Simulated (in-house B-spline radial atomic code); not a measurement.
**Tm⁶²⁺: starting-point dependence of G0W0 and RPA**

Question: which mean-field start gives which removal energy for Tm⁶²⁺, before and after G0W0?

Method: RPA, second order, AC-SOSEX and G0W0 (contour deformation) on a scalar-relativistic mean field, all electrons; no spin-orbit coupling, Breit or QED terms, no two-electron picture change. Code: an in-house B-spline radial atomic code, version 1.

### Step 1. Starting point

* element: thulium (Z = 69)
* charge: +62
* electrons: 7
* configuration: [He] 2s2 2p3
* Hamiltonian: scalar-relativistic (spin-free one-electron X2C), finite nucleus
* starts: Hartree-Fock, PBE, SCAN, B3LYP, LC-ωPBE

Outer shells as boxes (Hund's rule):

Tm62+
```
[He] core
2s [↑↓]
2p [↑ ][↑ ][↑ ]
```

### Step 2. The run with the Hartree-Fock start

Input settings:

```ini
Z = 69
electrons = 7.0
configuration = [He] 2s2 2p3
hamiltonian = x2c
method = hf
lmax = 9
rms_radius = 5.2256
spin_polarised = True
box_radius = 1.79
intervals = 59
```

Launch:

```
$ python run_gw.py task.json out
```

The settings of every run stand in task.json; they run in order.

Main fields of the result record, rounded:

```text
{
  "status": "converged",
  "energies [hartree]": {
    "mean_field": -7936.512219,
    "exx_total": -7936.512219,
    "exchange": -97.59279851,
    "rpa": -0.51040124,
    "rpa_summed": -0.50850768,
    "direct_second_order": -0.52106031,
    "second_order_exchange": 0.25612814,
    "sosex": 0.25055905
  },
  "rpa_by_multipole [hartree]": [-0.111367, -0.290533, -0.0589961, -0.0273223, -0.0102166, -0.0047599, -0.00253657, -0.00147852, -0.00091593, -0.000353882, -2.74254e-05],
  "polarisability [bohr^3: independent particles, RPA]": [0.000109426, 9.97962e-05],
  "gap [hartree]": 47.48772,
  "levels [hartree]": [
    {"name": "2p up", "occ": 1, "e": -539.7718, "sx": -18.34874, "vxc": -18.34874, "sc": 0.0714308, "z": 0.9990348, "qp": -539.701, "tail": -0.000651103},
    {"name": "2s down", "occ": 1, "e": -572.2075, "sx": -13.18606, "vxc": -13.18606, "sc": -0.2045331, "z": 0.9983051, "qp": -572.4126, "tail": -0.0005634764},
    {"name": "2s up", "occ": 1, "e": -578.7236, "sx": -19.77164, "vxc": -19.77164, "sc": 1.168204, "z": 0.9146959, "qp": -577.5559, "tail": -0.0004857589},
    {"name": "1s down", "occ": 1, "e": -2421.584, "sx": -51.95872, "vxc": -51.95872, "sc": 0.5337028, "z": 0.9963739, "qp": -2421.05, "tail": -0.0003828491},
    {"name": "2p down", "occ": 0, "e": -524.7197, "sx": -3.244859, "vxc": -3.244859, "sc": -0.1545351, "z": 0.999128, "qp": -524.8749, "tail": -0.000649782}
  ]
}
```

Run time: 1.5 s. Hardware: 1 thread, shared host.

In the record, exx_total is the Hartree-Fock functional on the start's orbitals, rpa_summed the RPA energy up to lmax and rpa the same with the tail beyond it, gap the smallest same-spin excitation energy of the start. For a level, e is the start's value, sx and sc the exchange and correlation self-energies, vxc the start's own term, z the quasi-particle weight, and qp = e + sx − vxc + sc + tail. Deeper levels of weight under 0.85 meet poles of the self-energy and are not shown.

Highest level 2p↑: -14687.94 eV in the start, -14686.01 eV after G0W0, weight 1.00.

The largest part of the RPA energy comes from multipole 1 (57 % of the sum).

### Step 3. The run with the PBE start

Settings: those of step 2 with these lines changed.

```diff
@@ -4,3 +4,3 @@
 hamiltonian = x2c
-method = hf
+method = pbe,pbe
 lmax = 9
```

Main fields:

```text
{
  "status": "converged",
  "energies [hartree]": {
    "mean_field": -7936.939596,
    "exx_total": -7936.503673,
    "exchange": -97.572908,
    "rpa": -0.53340263,
    "rpa_summed": -0.5315066,
    "direct_second_order": -0.54673721,
    "second_order_exchange": 0.27650788,
    "sosex": 0.26893737
  },
  "rpa_by_multipole [hartree]": [-0.113323, -0.310502, -0.0597163, -0.0275887, -0.0102755, -0.00477788, -0.00254326, -0.00148136, -0.000917255, -0.000354255, -2.74588e-05],
  "polarisability [bohr^3: independent particles, RPA]": [0.000128727, 0.00011515],
  "gap [hartree]": 38.10715,
  "levels [hartree]": [
    {"name": "2p up", "occ": 1, "e": -533.8131, "sx": -18.34795, "vxc": -12.38576, "sc": 0.08588671, "z": 0.998729, "qp": -539.6901, "tail": -0.0006531898},
    {"name": "2s down", "occ": 1, "e": -568.1918, "sx": -13.21283, "vxc": -9.189647, "sc": -0.2261521, "z": 0.9977802, "qp": -572.4417, "tail": -0.0005649809},
    {"name": "1s down", "occ": 1, "e": -2402.301, "sx": -51.92425, "vxc": -32.64889, "sc": 0.5980786, "z": 0.9975824, "qp": -2420.979, "tail": -0.0003901684},
    {"name": "2p down", "occ": 0, "e": -530.0847, "sx": -3.259609, "vxc": -8.63284, "sc": -0.1553077, "z": 0.9989441, "qp": -524.8674, "tail": -0.0006530651}
  ]
}
```

It took 1.4 s on 1 thread, shared host.

The 2p↑ level moves from -14525.79 to -14685.71 eV (weight 1.00).

### Step 4. The run with the SCAN start

Settings: those of step 3 with these lines changed.

```diff
@@ -4,3 +4,3 @@
 hamiltonian = x2c
-method = pbe,pbe
+method = scan,scan
 lmax = 9
```

Main fields:

```text
{
  "status": "converged",
  "energies [hartree]": {
    "mean_field": -7937.390069,
    "exx_total": -7936.50778,
    "exchange": -97.58803195,
    "rpa": -0.53041652,
    "rpa_summed": -0.52852799,
    "direct_second_order": -0.5434408,
    "second_order_exchange": 0.27412421,
    "sosex": 0.26678127
  },
  "rpa_by_multipole [hartree]": [-0.112888, -0.308282, -0.0595445, -0.0275053, -0.0102426, -0.00476188, -0.00253438, -0.00147598, -0.000913782, -0.000352937, -2.73401e-05],
  "polarisability [bohr^3: independent particles, RPA]": [0.000126714, 0.000113563],
  "gap [hartree]": 38.90588,
  "levels [hartree]": [
    {"name": "2p up", "occ": 1, "e": -534.5903, "sx": -18.35216, "vxc": -13.16993, "sc": 0.08360478, "z": 0.9987779, "qp": -539.6896, "tail": -0.000650411},
    {"name": "2s down", "occ": 1, "e": -568.4701, "sx": -13.20318, "vxc": -9.464477, "sc": -0.2241186, "z": 0.9978397, "qp": -572.4334, "tail": -0.0005624404},
    {"name": "1s down", "occ": 1, "e": -2404.328, "sx": -51.93783, "vxc": -34.69276, "sc": 0.5459102, "z": 0.9921428, "qp": -2421.027, "tail": -0.0003846469},
    {"name": "2p down", "occ": 0, "e": -529.5642, "sx": -3.255953, "vxc": -8.10901, "sc": -0.1541407, "z": 0.9989658, "qp": -524.8659, "tail": -0.0006501413}
  ]
}
```

It took 1.3 s on 1 thread, shared host.

Highest level 2p↑: -14546.94 eV in the start, -14685.70 eV after G0W0, weight 1.00.

### Step 5. The run with the B3LYP start

Settings: those of step 4 with these lines changed.

```diff
@@ -4,3 +4,3 @@
 hamiltonian = x2c
-method = scan,scan
+method = b3lyp
 lmax = 9
```

Main fields:

```text
{
  "status": "converged",
  "energies [hartree]": {
    "mean_field": -7936.889417,
    "exx_total": -7936.506909,
    "exchange": -97.5761588,
    "rpa": -0.52822945,
    "rpa_summed": -0.52633386,
    "direct_second_order": -0.5409078,
    "second_order_exchange": 0.27175993,
    "sosex": 0.26469144
  },
  "rpa_by_multipole [hartree]": [-0.112921, -0.305945, -0.0595726, -0.0275354, -0.0102639, -0.00477439, -0.00254198, -0.00148083, -0.000917019, -0.000354196, -2.74519e-05],
  "polarisability [bohr^3: independent particles, RPA]": [0.000124156, 0.000111568],
  "gap [hartree]": 39.98444,
  "levels [hartree]": [
    {"name": "2p up", "occ": 1, "e": -535.0428, "sx": -18.34897, "vxc": -13.61775, "sc": 0.08256577, "z": 0.9988051, "qp": -539.6921, "tail": -0.0006527512},
    {"name": "2s down", "occ": 1, "e": -569.0313, "sx": -13.20795, "vxc": -10.0263, "sc": -0.2213996, "z": 0.9979039, "qp": -572.4349, "tail": -0.0005646606},
    {"name": "1s down", "occ": 1, "e": -2406.137, "sx": -51.92962, "vxc": -36.48872, "sc": 0.5863944, "z": 0.9975132, "qp": -2420.992, "tail": -0.000388641},
    {"name": "2p down", "occ": 0, "e": -529.0469, "sx": -3.25684, "vxc": -7.589196, "sc": -0.1552654, "z": 0.998987, "qp": -524.8704, "tail": -0.0006523992}
  ]
}
```

Run time: 1.4 s. Hardware: 1 thread, shared host.

The 2p↑ level moves from -14559.26 to -14685.77 eV (weight 1.00).

### Step 6. The run with the LC-ωPBE start

Settings: those of step 5 with these lines changed.

```diff
@@ -4,3 +4,3 @@
 hamiltonian = x2c
-method = b3lyp
+method = lc_wpbe
 lmax = 9
```

Main fields:

```text
{
  "status": "converged",
  "energies [hartree]": {
    "mean_field": -7937.082606,
    "exx_total": -7936.503235,
    "exchange": -97.57287814,
    "rpa": -0.53227077,
    "rpa_summed": -0.53037491,
    "direct_second_order": -0.54544994,
    "second_order_exchange": 0.27541723,
    "sosex": 0.26796716
  },
  "rpa_by_multipole [hartree]": [-0.113282, -0.309453, -0.0596884, -0.0275781, -0.0102732, -0.00477714, -0.00254296, -0.00148121, -0.000917176, -0.000354227, -2.74567e-05],
  "polarisability [bohr^3: independent particles, RPA]": [0.000127622, 0.000114287],
  "gap [hartree]": 38.53191,
  "levels [hartree]": [
    {"name": "2p up", "occ": 1, "e": -534.0008, "sx": -18.3468, "vxc": -12.57179, "sc": 0.08524562, "z": 0.9987444, "qp": -539.6912, "tail": -0.0006530661},
    {"name": "2s down", "occ": 1, "e": -568.417, "sx": -13.21331, "vxc": -9.414615, "sc": -0.2250669, "z": 0.997808, "qp": -572.4413, "tail": -0.0005648796},
    {"name": "1s down", "occ": 1, "e": -2402.589, "sx": -51.92421, "vxc": -32.93535, "sc": 0.5964281, "z": 0.9975581, "qp": -2420.982, "tail": -0.0003899733},
    {"name": "2p down", "occ": 0, "e": -529.8851, "sx": -3.259816, "vxc": -8.432845, "sc": -0.1554899, "z": 0.9989544, "qp": -524.8682, "tail": -0.0006529469}
  ]
}
```

Wall time 1.5 s (1 thread, shared host).

Highest level 2p↑: -14530.90 eV in the start, -14685.75 eV after G0W0, weight 1.00.

### Step 7. Comparison

```tsv
start	level	mean field (eV)	G0W0 (eV)	weight	RPA (hartree)	RPA+SOSEX (hartree)	α, direct RPA (bohr³)	time	miss (eV)
Hartree-Fock	2p↑	-14687.94	-14686.01	0.999	-0.51040	-0.25984	9.980e-05	1.5 s	+386
PBE	2p↑	-14525.79	-14685.71	0.999	-0.53340	-0.26447	0.0001151	1.4 s	+386
SCAN	2p↑	-14546.94	-14685.70	0.999	-0.53042	-0.26364	0.0001136	1.3 s	+386
B3LYP	2p↑	-14559.26	-14685.77	0.999	-0.52823	-0.26354	0.0001116	1.4 s	+386
LC-ωPBE	2p↑	-14530.90	-14685.75	0.999	-0.53227	-0.26430	0.0001143	1.5 s	+386
```

The miss is the G0W0 removal energy (the level with its sign changed) less the tabulated theoretical ionisation energy, 14300 ± 15 eV. Times are single runs on a shared host.

### Step 8. Summary of results

| quantity | value |
| --- | --- |
| highest level, mean field (range over the runs) | -14687.94 to -14525.79 eV |
| highest level, G0W0 (range over the runs) | -14686.01 to -14685.70 eV |
| RPA correlation energy | -0.5334 to -0.5104 hartree |
| RPA+SOSEX | -0.2645 to -0.2598 hartree |
| tabulated theoretical ionisation energy (2p shell) | 14300 ± 15 eV (NIST Atomic Spectra Database, ionization energies) |
| G0W0 removal energy less that value | +386 eV |

Across the starts the mean-field level varies by 162 eV and the G0W0 level by 0.31 eV (0.19 % as much). The RPA energy is largest in size on PBE and smallest on Hartree-Fock, 4.3 % apart; over the runs it loosely follows the gap of the start, as smaller excitation energies give more correlation. The tabulated theoretical ionisation energy is 14300 ± 15 eV. G0W0 is off by about +386 eV (+2.7 %) in every run shown, whatever the start. Spin-orbit coupling is left out: in so heavy and highly charged an ion the half-filled shell is really jj-coupled, so the high-spin state computed here is a model and the comparison is rough. Read as a removal energy, the bare PBE level is off by +226 eV (+1.6 %), nearer than G0W0, but by cancellation: self-interaction lowers its value while this Hamiltonian leaves the G0W0 value too high. Spin-orbit coupling, which splits the 2p shell strongly in so heavy an element, is left out.
